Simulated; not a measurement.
# Rb2TlInCl6: freezing in a mode

Aim: for Rb2TlInCl6, trace the energy along mode 16.

Program: an electronic-structure code. Level of theory: DFT PBEsol, scalar-relativistic, plane waves, PAW. These are calculated values, not measurements.

1 further run of the same task is left out (set aside as unsound or not needed).

### Step 1. The structure to begin with

Symmetry: Fm-3m, No. 225, cubic system. Conventional cell: a = 10.928 Å, b = 10.928 Å, c = 10.928 Å, α = 90.00°, β = 90.00°, γ = 90.00°. Rb (site symmetry -43m) is surrounded by 12 Cl at 3.87 Å. Tl (site symmetry m-3m) is surrounded by 6 Cl at 2.95 Å. In (site symmetry m-3m) is surrounded by 6 Cl at 2.51 Å. Cl (site symmetry 4mm) has 1 In at 2.51 Å and 1 Tl at 2.95 Å as nearest neighbours.

Structure file:

```
Rb Tl In Cl
1.0
     0.00000    5.46388    5.46388
     5.46388    0.00000    5.46388
     5.46388    5.46388    0.00000
Rb Tl In Cl
2 1 1 6
Direct
  0.75000 0.75000 0.75000
  0.25000 0.25000 0.25000
  0.50000 0.50000 0.50000
  0.00000 0.00000 0.00000
  0.77001 0.22999 0.22999
  0.22999 0.22999 0.77001
  0.22999 0.77001 0.77001
  0.22999 0.77001 0.22999
  0.77001 0.22999 0.77001
  0.77001 0.77001 0.22999
```

It goes back to an entry of the Materials Project, which need not be the stable form.

It is the result of an earlier relaxation at this level (volume 32.62 Å³/atom; gap on the mesh: 2.17 eV).

### Step 2. The reference cell

The reference gives a free energy of -29634.1491 eV, pressure 0.00 GPa, largest force 0.001 eV/Å and gap on the mesh 2.17 eV. It was computed beforehand with the settings of the runs below.

### Step 3. Setting up freezing in a mode

Mode 16 of the phonon run on this cell, counted from the lowest, is frozen in: each atom moves by x times its row below, so x is the largest displacement.

```
atom     ux      uy     uz
 Rb1  0.000  -0.323  0.000
 Rb2  0.000  -0.323  0.000
 Tl3  0.000   1.000  0.000
 In4  0.000  -0.051  0.000
 Cl5  0.000  -0.918  0.000
 Cl6  0.000  -0.918  0.000
 Cl7  0.000  -0.918  0.000
 Cl8  0.000  -0.186  0.000
 Cl9  0.000  -0.186  0.000
Cl10  0.000  -0.918  0.000
```

### Step 4. At x = -0.300 Å

Input file input.yaml:

```yaml
crystal:
  lattice:
    - [0.0, 5.4638810004, 5.4638810004]
    - [5.4638810004, 0.0, 5.4638810004]
    - [5.4638810004, 5.4638810004, 0.0]
  atoms:
    - { symbol: Rb, position: [0.7588636645, 0.7411363355, 0.7588636645] }
    - { symbol: Rb, position: [0.2588636645, 0.2411363355, 0.2588636645] }
    - { symbol: Tl, position: [0.4725469863, 0.5274530137, 0.4725469863] }
    - { symbol: In, position: [0.0013865649, -0.0013865649, 0.0013865649] }
    - { symbol: Cl, position: [0.7952163497, 0.2047836503, 0.2552022049] }
    - { symbol: Cl, position: [0.2552022049, 0.2047836503, 0.7952163497] }
    - { symbol: Cl, position: [0.2552022049, 0.7447977951, 0.7952163497] }
    - { symbol: Cl, position: [0.2350966372, 0.7649033628, 0.2350966372] }
    - { symbol: Cl, position: [0.775110782, 0.224889218, 0.775110782] }
    - { symbol: Cl, position: [0.7952163497, 0.7447977951, 0.2552022049] }
basis:
  ecutwfc: 420
kpoints:
  mp_grid: { grid: [4, 4, 4] }
hamiltonian:
  xc: pbesol
scf:
  occupations: { method: gaussian, width: 0.05 }
output:
  forces: true
  stress: true
  eigenvalues: true
```

Launch:

```bash
$ dft run input.yaml --threads 2 --pin off --max-ram 5120MiB --backend cpu --events-out ev --progress --plain --runs-dir out
```

What it wrote, cut to the lines that bear on the results:

```text
Warning: RAYON_NUM_THREADS=2 ignored (pool sized by the plan → 2); use --threads N
[...]
Pseudopotentials: kind: paw
Pseudopotential: Rb, paw, valence charge 9, recommended cutoff 420 eV (normal), Rb.paw
Pseudopotential: Tl, paw, valence charge 13, recommended cutoff 420 eV (normal), Tl.paw
Pseudopotential: In, paw, valence charge 13, recommended cutoff 420 eV (normal), In.paw
Pseudopotential: Cl, paw, valence charge 7, recommended cutoff 420 eV (normal), Cl.paw
Functional definition: PBEsol
[...]
Crystal: 10 atoms, lattice volume = 326.237 Å³
Basis set: ecut = 420 eV, 6375 PW (Γ), exchange–correlation on 108×108×108 points (8 copies of the dense FFT grid, shifted against one another)
Bands: 53, of which v1, the nominal top of the filled ones, is band 43 counted from 1 (42 counted from 0)
Symmetry: 8 space group operations
Space group: I4mm (ITA 107), of the structure as read, at distance tolerance 6.9e-5 Å
k-points: 13 of 64 (time reversal used)
[...]
SCF iter   1: F=—  HF=-29633.923007 eV  |F-HF|=—  |Δ(HF+E_count)|=         —  Δρ=3.56e-3  dr2=6.22e-2  ethr=1.77e-3  ⟨swp⟩=9.9  Hψ=3405  notcnv=0  defer=32
[...]
SCF iter   6: F=-29633.903778 eV  HF=-29633.903778 eV  |F-HF|=5.53e-8  |Δ(HF+E_count)|=   2.61e-6  Δρ=3.90e-6  dr2=8.52e-8  ethr=1.16e-10  ⟨swp⟩=12.6  Hψ=3337  notcnv=0
[...]
SCF converged after 6 iterations
Free energy (F): -29633.903778 eV
[...]
E sigma→0 (E₀):  -29633.903778 eV
Fermi energy:    4.014900 eV
[...]
--- Forces (eV/Å), atoms counted from 1 ---
  atom   1  Rb     0.00000000    -0.10634655    -0.00000000
  atom   2  Rb    -0.00000000    -0.10634655     0.00000000
  atom   3  Tl     0.00000000     1.23164501     0.00000000
  atom   4  In    -0.00000000     0.03595435     0.00000000
  atom   5  Cl    -0.00064024    -0.15255098    -0.00000000
  atom   6  Cl     0.00000000    -0.15255098    -0.00064024
  atom   7  Cl     0.00064024    -0.15255098     0.00000000
  atom   8  Cl    -0.00000000    -0.57516013     0.00000000
[...]
--- Stress (GPa, compression-positive) ---
       -0.273812      -0.000000       0.000000
       -0.000000       1.053063       0.000000
        0.000000       0.000000      -0.273812
  P = ⅓ Tr σ = 0.1685 GPa (1.685 kbar)
--- Band table (eV; the first three rows and the last of 13) ---
[...]
```

Run time: 7.6 s. Hardware: 2 threads of Arm Neoverse V2, shared host; peak memory 0.62 GiB.

### Step 5. x = 0.225 Å

Input file input.yaml:

```yaml
crystal:
  lattice:
    - [0.0, 5.4638810004, 5.4638810004]
    - [5.4638810004, 0.0, 5.4638810004]
    - [5.4638810004, 5.4638810004, 0.0]
  atoms:
    - { symbol: Rb, position: [0.7433522517, 0.7566477483, 0.7433522517] }
    - { symbol: Rb, position: [0.2433522517, 0.2566477483, 0.2433522517] }
    - { symbol: Tl, position: [0.5205897603, 0.4794102397, 0.5205897603] }
    - { symbol: In, position: [-0.0010399237, 0.0010399237, -0.0010399237] }
    - { symbol: Cl, position: [0.7511001144, 0.2488998856, 0.2110859696] }
    - { symbol: Cl, position: [0.2110859696, 0.2488998856, 0.7511001144] }
    - { symbol: Cl, position: [0.2110859696, 0.7889140304, 0.7511001144] }
    - { symbol: Cl, position: [0.2261651454, 0.7738348546, 0.2261651454] }
    - { symbol: Cl, position: [0.7661792902, 0.2338207098, 0.7661792902] }
    - { symbol: Cl, position: [0.7511001144, 0.7889140304, 0.2110859696] }
basis:
  ecutwfc: 420
kpoints:
  mp_grid: { grid: [4, 4, 4] }
hamiltonian:
  xc: pbesol
scf:
  occupations: { method: gaussian, width: 0.05 }
output:
  forces: true
  stress: true
  eigenvalues: true
```

Launch:

```bash
$ dft run input.yaml --threads 2 --pin off --max-ram 5120MiB --backend cpu --events-out ev --progress --plain --runs-dir out
```

What it wrote, cut to the lines that bear on the results:

```text
[...]
SCF converged after 6 iterations
Free energy (F): -29634.022358 eV
[...]
E sigma→0 (E₀):  -29634.022358 eV
Fermi energy:    3.961524 eV
[...]
--- Forces (eV/Å), atoms counted from 1 ---
  atom   1  Rb    -0.00000000     0.07992740    -0.00000000
  atom   2  Rb    -0.00000000     0.07992740     0.00000000
  atom   3  Tl    -0.00000000    -0.77652118     0.00000000
  atom   4  In     0.00000000    -0.00825060     0.00000000
  atom   5  Cl     0.00063808     0.10615877     0.00000000
  atom   6  Cl     0.00000000     0.10615877     0.00063808
  atom   7  Cl    -0.00063808     0.10615877     0.00000000
  atom   8  Cl    -0.00000000    -0.08497966     0.00000000
[...]
--- Stress (GPa, compression-positive) ---
       -0.165967      -0.000000       0.000000
       -0.000000       0.575991       0.000000
        0.000000       0.000000      -0.165967
  P = ⅓ Tr σ = 0.0814 GPa (0.814 kbar)
--- Band table (eV; the first three rows and the last of 13) ---
[...]
```

Run time: 7.8 s. Hardware: 2 threads of Arm Neoverse V2, shared host; peak memory 0.62 GiB.

### Step 6. x = -0.150 Å

Input file input.yaml:

```yaml
crystal:
  lattice:
    - [0.0, 5.4638810004, 5.4638810004]
    - [5.4638810004, 0.0, 5.4638810004]
    - [5.4638810004, 5.4638810004, 0.0]
  atoms:
    - { symbol: Rb, position: [0.7544318322, 0.7455681678, 0.7544318322] }
    - { symbol: Rb, position: [0.2544318322, 0.2455681678, 0.2544318322] }
    - { symbol: Tl, position: [0.4862734931, 0.5137265069, 0.4862734931] }
    - { symbol: In, position: [0.0006932825, -0.0006932825, 0.0006932825] }
    - { symbol: Cl, position: [0.782611711, 0.217388289, 0.2425975662] }
    - { symbol: Cl, position: [0.2425975662, 0.217388289, 0.782611711] }
    - { symbol: Cl, position: [0.2425975662, 0.7574024338, 0.782611711] }
    - { symbol: Cl, position: [0.2325447824, 0.7674552176, 0.2325447824] }
    - { symbol: Cl, position: [0.7725589272, 0.2274410728, 0.7725589272] }
    - { symbol: Cl, position: [0.782611711, 0.7574024338, 0.2425975662] }
basis:
  ecutwfc: 420
kpoints:
  mp_grid: { grid: [4, 4, 4] }
hamiltonian:
  xc: pbesol
scf:
  occupations: { method: gaussian, width: 0.05 }
output:
  forces: true
  stress: true
  eigenvalues: true
```

Launch:

```bash
$ dft run input.yaml --threads 2 --pin off --max-ram 5120MiB --backend cpu --events-out ev --progress --plain --runs-dir out
```

What it wrote, cut to the lines that bear on the results:

```text
[...]
SCF converged after 6 iterations
Free energy (F): -29634.096333 eV
[...]
E sigma→0 (E₀):  -29634.096333 eV
Fermi energy:    3.921872 eV
[...]
--- Forces (eV/Å), atoms counted from 1 ---
  atom   1  Rb     0.00000000    -0.05336022    -0.00000000
  atom   2  Rb    -0.00000000    -0.05336022     0.00000000
  atom   3  Tl     0.00000000     0.44917997     0.00000000
  atom   4  In    -0.00000000    -0.00368800     0.00000000
  atom   5  Cl     0.00024850    -0.06656040     0.00000000
  atom   6  Cl     0.00000000    -0.06656040     0.00024850
  atom   7  Cl    -0.00024850    -0.06656040     0.00000000
  atom   8  Cl    -0.00000000    -0.11478813    -0.00000000
[...]
--- Stress (GPa, compression-positive) ---
       -0.078654      -0.000000       0.000000
       -0.000000       0.250184       0.000000
        0.000000       0.000000      -0.078654
  P = ⅓ Tr σ = 0.0310 GPa (0.310 kbar)
--- Band table (eV; the first three rows and the last of 13) ---
[...]
```

Run time: 7.8 s. Hardware: 2 threads of Arm Neoverse V2, shared host; peak memory 0.62 GiB.

### Step 7. x = 0.075 Å

Input file input.yaml:

```yaml
crystal:
  lattice:
    - [0.0, 5.4638810004, 5.4638810004]
    - [5.4638810004, 0.0, 5.4638810004]
    - [5.4638810004, 5.4638810004, 0.0]
  atoms:
    - { symbol: Rb, position: [0.7477840839, 0.7522159161, 0.7477840839] }
    - { symbol: Rb, position: [0.2477840839, 0.2522159161, 0.2477840839] }
    - { symbol: Tl, position: [0.5068632534, 0.4931367466, 0.5068632534] }
    - { symbol: In, position: [-0.0003466412, 0.0003466412, -0.0003466412] }
    - { symbol: Cl, position: [0.7637047531, 0.2362952469, 0.2236906083] }
    - { symbol: Cl, position: [0.2236906083, 0.2362952469, 0.7637047531] }
    - { symbol: Cl, position: [0.2236906083, 0.7763093917, 0.7637047531] }
    - { symbol: Cl, position: [0.2287170002, 0.7712829998, 0.2287170002] }
    - { symbol: Cl, position: [0.768731145, 0.231268855, 0.768731145] }
    - { symbol: Cl, position: [0.7637047531, 0.7763093917, 0.2236906083] }
basis:
  ecutwfc: 420
kpoints:
  mp_grid: { grid: [4, 4, 4] }
hamiltonian:
  xc: pbesol
scf:
  occupations: { method: gaussian, width: 0.05 }
output:
  forces: true
  stress: true
  eigenvalues: true
```

Launch:

```bash
$ dft run input.yaml --threads 2 --pin off --max-ram 5120MiB --backend cpu --events-out ev --progress --plain --runs-dir out
```

What it wrote, cut to the lines that bear on the results:

```text
[...]
SCF converged after 6 iterations
Free energy (F): -29634.136462 eV
[...]
E sigma→0 (E₀):  -29634.136462 eV
Fermi energy:    3.897478 eV
[...]
--- Forces (eV/Å), atoms counted from 1 ---
  atom   1  Rb    -0.00000000     0.02669985    -0.00000000
  atom   2  Rb     0.00000000     0.02669985     0.00000000
  atom   3  Tl    -0.00000000    -0.20432002     0.00000000
  atom   4  In     0.00000000     0.00465874     0.00000000
  atom   5  Cl    -0.00055869     0.03195941     0.00000000
  atom   6  Cl     0.00000000     0.03195941    -0.00055869
  atom   7  Cl     0.00055869     0.03195941     0.00000000
  atom   8  Cl    -0.00000000    -0.01051054     0.00000000
[...]
--- Stress (GPa, compression-positive) ---
       -0.021921      -0.000000       0.000000
       -0.000000       0.060198       0.000000
        0.000000       0.000000      -0.021921
  P = ⅓ Tr σ = 0.0055 GPa (0.055 kbar)
--- Band table (eV; the first three rows and the last of 13) ---
[...]
```

Wall time 7.8 s (2 threads of Arm Neoverse V2, shared host); peak memory 0.62 GiB.

### Step 8. At x = 0.263 Å

Input file input.yaml:

```yaml
crystal:
  lattice:
    - [0.0, 5.4638810004, 5.4638810004]
    - [5.4638810004, 0.0, 5.4638810004]
    - [5.4638810004, 5.4638810004, 0.0]
  atoms:
    - { symbol: Rb, position: [0.7422442936, 0.7577557064, 0.7422442936] }
    - { symbol: Rb, position: [0.2422442936, 0.2577557064, 0.2422442936] }
    - { symbol: Tl, position: [0.524021387, 0.475978613, 0.524021387] }
    - { symbol: In, position: [-0.0012132443, 0.0012132443, -0.0012132443] }
    - { symbol: Cl, position: [0.7479489548, 0.2520510452, 0.20793481] }
    - { symbol: Cl, position: [0.20793481, 0.2520510452, 0.7479489548] }
    - { symbol: Cl, position: [0.20793481, 0.79206519, 0.7479489548] }
    - { symbol: Cl, position: [0.2255271817, 0.7744728183, 0.2255271817] }
    - { symbol: Cl, position: [0.7655413265, 0.2344586735, 0.7655413265] }
    - { symbol: Cl, position: [0.7479489548, 0.79206519, 0.20793481] }
basis:
  ecutwfc: 420
kpoints:
  mp_grid: { grid: [4, 4, 4] }
hamiltonian:
  xc: pbesol
scf:
  occupations: { method: gaussian, width: 0.05 }
output:
  forces: true
  stress: true
  eigenvalues: true
```

Launch:

```bash
$ dft run input.yaml --threads 2 --pin off --max-ram 5120MiB --backend cpu --events-out ev --progress --plain --runs-dir out
```

What it wrote, cut to the lines that bear on the results:

```text
[...]
SCF converged after 6 iterations
Free energy (F): -29633.969492 eV
[...]
E sigma→0 (E₀):  -29633.969492 eV
Fermi energy:    3.986617 eV
[...]
--- Forces (eV/Å), atoms counted from 1 ---
  atom   1  Rb     0.00000000     0.09316033    -0.00000000
  atom   2  Rb    -0.00000000     0.09316033     0.00000000
  atom   3  Tl    -0.00000000    -0.98507350     0.00000000
  atom   4  In     0.00000000    -0.01986010     0.00000000
  atom   5  Cl     0.00029545     0.12842283     0.00000000
  atom   6  Cl     0.00000000     0.12842283     0.00029545
  atom   7  Cl    -0.00029545     0.12842283     0.00000000
  atom   8  Cl    -0.00000000    -0.10779291     0.00000000
[...]
--- Stress (GPa, compression-positive) ---
       -0.218061      -0.000000       0.000000
       -0.000000       0.794308       0.000000
        0.000000       0.000000      -0.218061
  P = ⅓ Tr σ = 0.1194 GPa (1.194 kbar)
--- Band table (eV; the first three rows and the last of 13) ---
[...]
```

Run time: 7.6 s. Hardware: 2 threads of Arm Neoverse V2, shared host; peak memory 0.62 GiB.

### Step 9. A run with other settings

input.yaml, as its differences from that of step 8:

```diff
@@ -22,7 +22,9 @@
   xc: pbesol
+  hubbard: { sites: [{ species: Cl, l: p, u_eff: 20.0 }] }
 scf:
   occupations: { method: gaussian, width: 0.05 }
+  max_iter: 75
 output:
   forces: true
+  eigenvalues: true
   stress: true
-  eigenvalues: true
```

Launch:

```bash
$ dft run input.yaml --threads 2 --pin off --max-ram 5120MiB --backend cpu --events-out ev --progress --plain --runs-dir out
```

What it wrote, cut to the lines that bear on the results:

```text
Warning: RAYON_NUM_THREADS=2 ignored (pool sized by the plan → 2); use --threads N
Rb: projections on atomic orbitals take those of the free atom [Ar 3d10] 4s2 4p6 5s1, of charge +0.00 (hamiltonian.pseudopotentials.projection_atoms); the dataset's partial waves leave at most 2.5e-6 of an orbital's norm unspanned inside its sphere
Tl: projections on atomic orbitals take those of the free atom [Xe 4f14] 5d10 6s2 6p1, of charge +0.00 (hamiltonian.pseudopotentials.projection_atoms); the dataset's partial waves leave at most 3.0e-5 of an orbital's norm unspanned inside its sphere
In: projections on atomic orbitals take those of the free atom [Kr] 4d10 5s2 5p1, of charge +0.00 (hamiltonian.pseudopotentials.projection_atoms); the dataset's partial waves leave at most 3.8e-6 of an orbital's norm unspanned inside its sphere
[...]
SCF converged after 8 iterations
Free energy (F): -29615.833377 eV
[...]
E sigma→0 (E₀):  -29615.833377 eV
Fermi energy:    1.799207 eV
[...]
--- Forces (eV/Å), atoms counted from 1 ---
  atom   1  Rb     0.00000000     0.17631505    -0.00000000
  atom   2  Rb    -0.00000000     0.17631505     0.00000000
  atom   3  Tl    -0.00000000    -1.52597763     0.00000000
  atom   4  In     0.00000000    -0.55630559     0.00000000
  atom   5  Cl    -0.75669368     0.20459467     0.00000000
  atom   6  Cl    -0.00000000     0.20459467    -0.75669368
  atom   7  Cl     0.75669368     0.20459467    -0.00000000
  atom   8  Cl    -0.00000000    -0.74026929     0.00000000
[...]
--- Stress (GPa, compression-positive) ---
        1.955381      -0.000000       0.000000
       -0.000000       2.870337       0.000000
        0.000000       0.000000       1.955381
  P = ⅓ Tr σ = 2.2604 GPa (22.604 kbar)
--- Band table (eV; the first three rows and the last of 13) ---
[...]
Occupation matrices written to <dir>
```

Run time: 13 s. Hardware: 2 threads of Arm Neoverse V2, shared host; peak memory 0.77 GiB.

### Step 10. A look at that input

The program finished normally. Convergence says nothing about whether the input makes sense.

Look at the input: hamiltonian.hubbard.sites is [{species: Cl, l: p, u_eff: 20.0}]. The U is far outside the few eV that correlated shells need; it reshapes the shell's occupations.

To undo it: delete hamiltonian.hubbard.sites.

| run | ending | energy change | pressure (GPa) | gap (eV) | force (eV/Å) | cycles | time |
| --- | --- | --- | --- | --- | --- | --- | --- |
| step 8 | converged | 0 | 0.1 | 2.16 | 0.99 | 6 | 7.6 s |
| altered | converged | +1.81 eV/atom (U changed: no physical gain or loss) | 2.3 | 2.31 | 1.65 | 8 | 13 s |

Changing the Hubbard U moves the energy by +1.81 eV/atom, and the pressure goes from 0.1 to 2.3 GPa, the gap on the mesh goes from 2.16 to 2.31 eV and the largest force goes from 0.99 to 1.65 eV/Å. The U term adds an energy of its own, so the shift says nothing about which run is better. Cost: 8 SCF cycles against 6, 13 s against 7.6 s.

### Step 11. At x = 0.188 Å

Input file input.yaml:

```yaml
crystal:
  lattice:
    - [0.0, 5.4638810004, 5.4638810004]
    - [5.4638810004, 0.0, 5.4638810004]
    - [5.4638810004, 5.4638810004, 0.0]
  atoms:
    - { symbol: Rb, position: [0.7444602097, 0.7555397903, 0.7444602097] }
    - { symbol: Rb, position: [0.2444602097, 0.2555397903, 0.2444602097] }
    - { symbol: Tl, position: [0.5171581336, 0.4828418664, 0.5171581336] }
    - { symbol: In, position: [-0.0008666031, 0.0008666031, -0.0008666031] }
    - { symbol: Cl, position: [0.7542512741, 0.2457487259, 0.2142371293] }
    - { symbol: Cl, position: [0.2142371293, 0.2457487259, 0.7542512741] }
    - { symbol: Cl, position: [0.2142371293, 0.7857628707, 0.7542512741] }
    - { symbol: Cl, position: [0.2268031091, 0.7731968909, 0.2268031091] }
    - { symbol: Cl, position: [0.7668172539, 0.2331827461, 0.7668172539] }
    - { symbol: Cl, position: [0.7542512741, 0.7857628707, 0.2142371293] }
basis:
  ecutwfc: 420
kpoints:
  mp_grid: { grid: [4, 4, 4] }
hamiltonian:
  xc: pbesol
scf:
  occupations: { method: gaussian, width: 0.05 }
output:
  forces: true
  stress: true
  eigenvalues: true
```

Launch:

```bash
$ dft run input.yaml --threads 2 --pin off --max-ram 5120MiB --backend cpu --events-out ev --progress --plain --runs-dir out
```

What it wrote, cut to the lines that bear on the results:

```text
[...]
SCF converged after 6 iterations
Free energy (F): -29634.064144 eV
[...]
E sigma→0 (E₀):  -29634.064144 eV
Fermi energy:    3.939873 eV
[...]
--- Forces (eV/Å), atoms counted from 1 ---
  atom   1  Rb     0.00000000     0.06665885    -0.00000000
  atom   2  Rb    -0.00000000     0.06665885     0.00000000
  atom   3  Tl    -0.00000000    -0.59981430     0.00000000
  atom   4  In     0.00000000    -0.00060109     0.00000000
  atom   5  Cl     0.00056582     0.08560598     0.00000000
  atom   6  Cl     0.00000000     0.08560598     0.00056582
  atom   7  Cl    -0.00056582     0.08560598     0.00000000
  atom   8  Cl    -0.00000000    -0.06284762     0.00000000
[...]
--- Stress (GPa, compression-positive) ---
       -0.119045      -0.000000       0.000000
       -0.000000       0.395342       0.000000
        0.000000       0.000000      -0.119045
  P = ⅓ Tr σ = 0.0524 GPa (0.524 kbar)
--- Band table (eV; the first three rows and the last of 13) ---
[...]
```

Run time: 7.8 s. Hardware: 2 threads of Arm Neoverse V2, shared host; peak memory 0.62 GiB.

[end of part 1 of 2]
